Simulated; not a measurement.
**CH5BN2: inputs that go wrong**

Aim: try 3 inputs for CH5BN2 as typed, read how each ends, and find what has to change.

Program: an electronic-structure code, Gaussian basis. Level of theory: the settings change from run to run. These are calculated values, not measurements.

**1. The molecule**

The structure was relaxed beforehand with PBE0-D4 in a triple-zeta def2 set.

9 atoms, charge 0, spin multiplicity 1.

Atoms are counted from 1 here; the program's logs count them from 0.

Bond lengths: B1–C2 1.569 Å, B1–N3 1.603 Å, B1–H5 1.205 Å, B1–H6 1.201 Å, C2–N3 1.283 Å, C2–N4 1.319 Å, N3–H7 1.010 Å, N4–H8 1.003 Å, N4–H9 1.008 Å. Angles: C2–B1–N3 47.7°, C2–B1–H5 116.7°, C2–B1–H6 119.9°, N3–B1–H5 117.5°, N3–B1–H6 115.3°, H5–B1–H6 119.6°, B1–C2–N3 67.5°, B1–C2–N4 157.8°, N3–C2–N4 133.7°, B1–N3–C2 64.8°, B1–N3–H7 153.9°, C2–N3–H7 131.7°, C2–N4–H8 119.7°, C2–N4–H9 122.3°, H8–N4–H9 118.0°.

**2. Try 1**

The input, in.yaml:

```yaml
crystal:
  periodic: [false, false, false]
  atoms:
    - {symbol: B, position_ang: [-0.131832, 1.340841, 0.059177]}
    - {symbol: C, position_ang: [-0.103978, -0.181305, -0.091043]}
    - {symbol: N, position_ang: [1.047956, 0.249195, 0.083788]}
    - {symbol: N, position_ang: [-0.585068, -1.427064, -0.181026]}
    - {symbol: H, position_ang: [-0.440456, 1.796850, 1.102207]}
    - {symbol: H, position_ang: [-0.210327, 2.005565, -0.982190]}
    - {symbol: H, position_ang: [1.971666, -0.116933, 0.422736]}
    - {symbol: H, position_ang: [-1.557684, -1.587751, -0.281992]}
    - {symbol: H, position_ang: [0.024841, -2.230870, -0.085622]}
basis:
  gaussian: {orbitals: def2-TZVPD}
magnetization: {spin_polarized: true, initial_magnetization: 1}
hamiltonian: {xc: {name: r2SCAN50}}
```

On the command line:

```
dft run in.yaml --threads 2 --pin off --events-out ev --progress --plain --max-ram 4352MiB
```

The program printed:

```text
Error: a molecule whose nuclei and cores have a total charge of 30 cannot have a net charge of 0 together with 1 unpaired electrons
```

Wall time 0.05 s (2 threads of Arm Neoverse V2, shared host).

What is wrong: Refused before any calculation. The number of unpaired electrons doesn't fit the electron count. Its coordinates are also moved off the relaxed structure. To mend it, make charge and initial_magnetization agree: an even electron count takes an even number of unpaired electrons.

**3. Try 2**

The input, in.yaml:

```yaml
crystal:
  periodic: [false, false, false]
  atoms:
    - {symbol: B, position_ang: [-0.178842, 1.233323, -0.111626]}
    - {symbol: C, position_ang: [-0.109677, -0.166745, 0.002363]}
    - {symbol: N, position_ang: [1.033648, 0.287932, -0.074558]}
    - {symbol: N, position_ang: [-0.501309, -1.171570, -0.073612]}
    - {symbol: H, position_ang: [-0.395314, 1.815505, 1.090965]}
    - {symbol: H, position_ang: [-0.183177, 1.994120, -0.779298]}
    - {symbol: H, position_ang: [1.953577, -0.130918, 0.329423]}
    - {symbol: H, position_ang: [-1.482641, -1.550152, -0.282799]}
    - {symbol: H, position_ang: [0.059842, -2.089608, -0.051005]}
basis:
  gaussian: {orbitals: cc-pVTZ, final_grid: {core_spheres: 8, valence_spheres: 7, degree: 23}, nuclear_model: gaussian}
hamiltonian: {xc: {name: revPBE0}}
relax: {f_tol: 0.001, max_steps: 1}
output: {forces: true}
```

The command is unchanged.

The program printed:

```text
Functional definition: revPBE0
  name "revPBE0"
  cite "Zhang & Yang, Phys. Rev. Lett. 80, 890 (1998) doi:10.1103/PhysRevLett.80.890"
  cite "Adamo & Barone, J. Chem. Phys. 110, 6158 (1999) doi:10.1063/1.478522"
  cite "Perdew, Burke & Ernzerhof, Phys. Rev. Lett. 77, 3865 (1996) doi:10.1103/PhysRevLett.77.3865"
  parameter a = 0.25
  parameter kappa = 1.245
  parameter beta = 0.06672455060314922
  exchange = (1 - a)*pbe_x(kappa = kappa, mu = beta*pi^2/3) + a*exact_x
  correlation = pbe_c(beta = beta)
1041 factors; their error is unknown
mean field evaluation 1: about -4758.3814 eV, gradient 7.0e1 eV
mean field evaluation 2: about -4747.8826 eV, gradient 9.5e1 eV
mean field evaluation 4: about -4768.6437 eV, gradient 8.8e0 eV
mean field evaluation 8: about -4768.7831 eV, gradient 3.0e-1 eV
mean field evaluation 16: about -4768.7832 eV, gradient 1.6e-5 eV
mean field -4768.78318884 eV, -175.2495497926 hartree, gradient 1.6e-5 eV, S^2 0.000000; 0 other end points of the search recorded, 0 dependent functions left out
the calculation of the forces begins
reference -4768.78322955 eV, -175.2495512885 hartree; 15, 15 occupied and 175, 175 virtual orbitals, 1041 factors
relax step   1: F+E_penalty+E_count = -4768.78318884 eV  Δ(F+E_penalty+E_count) = +0.000e0 eV  max|allowed force component| = 2.896e1 eV/Å  Δτ_max = 0.0000 Å  (27 SCF iters, accepted)
Error: geometry relaxation did not converge after 1 steps: max|allowed force component| = 2.90e1 eV/Å (threshold 1.0e-3). Raise `relax.max_steps` over both its present limit and 1, loosen `relax.f_tol`, or start from a geometry closer to equilibrium. Where this run's directory can be resumed (`checkpoint.write`), a resume goes on for up to `relax.max_steps` more
```

It took 2.6 s on 2 threads of Arm Neoverse V2, shared host.

**Diagnosis.** It stopped unconverged. The relaxation is allowed too few steps for its threshold. The start was also shaken off the relaxed geometry, so there is far to go. Cure: raise relax.max_steps.

**4. Try 3**

The input, in.yaml:

```yaml
crystal:
  periodic: [false, false, false]
  atoms:
    - {symbol: B, position_ang: [-0.063076, 0.817539, 0.025968]}
    - {symbol: C, position_ang: [-0.054627, -0.139045, -0.072334]}
    - {symbol: N, position_ang: [0.758937, 0.201851, 0.030594]}
    - {symbol: N, position_ang: [-0.400500, -0.998667, -0.110747]}
    - {symbol: H, position_ang: [-0.329384, 1.257161, 0.660202]}
    - {symbol: H, position_ang: [-0.110767, 1.443439, -0.656341]}
    - {symbol: H, position_ang: [1.355485, -0.071649, 0.280220]}
    - {symbol: H, position_ang: [-0.932704, -0.942918, -0.211401]}
    - {symbol: H, position_ang: [0.011703, -1.567282, -0.048094]}
basis:
  gaussian: {orbitals: aug-cc-pVTZ, fitting: {mean_field: def2-universal-jkfit}}
hamiltonian: {xc: {name: wPBEh}}
```

The command is unchanged.

The program printed (excerpt; [...] marks lines left out):

```text
Functional definition: wPBEh
  name "wPBEh"
  cite "Heyd, Scuseria & Ernzerhof, J. Chem. Phys. 118, 8207 (2003) doi:10.1063/1.1564060"
  cite "Krukau, Vydrov, Izmaylov & Scuseria, J. Chem. Phys. 125, 224106 (2006) doi:10.1063/1.2404663"
  cite "Heyd & Scuseria, J. Chem. Phys. 120, 7274 (2004) doi:10.1063/1.1668634"
  cite "Ernzerhof & Perdew, J. Chem. Phys. 109, 3313 (1998) doi:10.1063/1.476928"
  cite "Perdew, Burke & Ernzerhof, Phys. Rev. Lett. 77, 3865 (1996) doi:10.1103/PhysRevLett.77.3865"
  parent pbe
[...]
394 factors; integrals over basis functions are off by at most 6.5e-1 eV
394 factors; integrals over basis functions are off by at most 2.0e-6 eV
[...]
mean field -4697.40692866 eV, -172.6265206115 hartree, gradient 6.6e-5 eV, S^2 0.000000; 0 other end points of the search recorded, 0 dependent functions left out
reference -4697.40699000 eV, -172.6265228656 hartree; 15, 15 occupied and 284, 284 virtual orbitals, 394 factors
Total energy: -4697.40699000 eV, -172.6265228656 hartree
```

It took 6 s on 2 threads of Arm Neoverse V2, shared host; peak memory 0.63 GiB.

Diagnosis: The run converged, but a converged run isn't a right one. The geometry is squeezed well below its size. The shortest distance is 0.54 Å (N4–H8), against 1.00 Å in the relaxed molecule. Its energy is no property of the relaxed molecule. Cure: use the relaxed coordinates.

**5. How the tries ended**

| try | level | ended | cause | time |
| --- | --- | --- | --- | --- |
| 1 | r2SCAN50/def2-TZVPD | refused | the number of unpaired electrons doesn't fit the electron count | 0.05 s |
| 2 | revPBE0/cc-pVTZ | not converged | the relaxation is allowed too few steps for its threshold | 2.6 s |
| 3 | wPBEh/aug-cc-pVTZ | converged | the geometry is squeezed well below its size | 6 s |

1 refused, 1 not converged, 1 converged. A refusal costs next to no computing time. The dangerous case is the input that converges on a wrong geometry, charge, spin, basis or grid: often only a look at the input shows it.
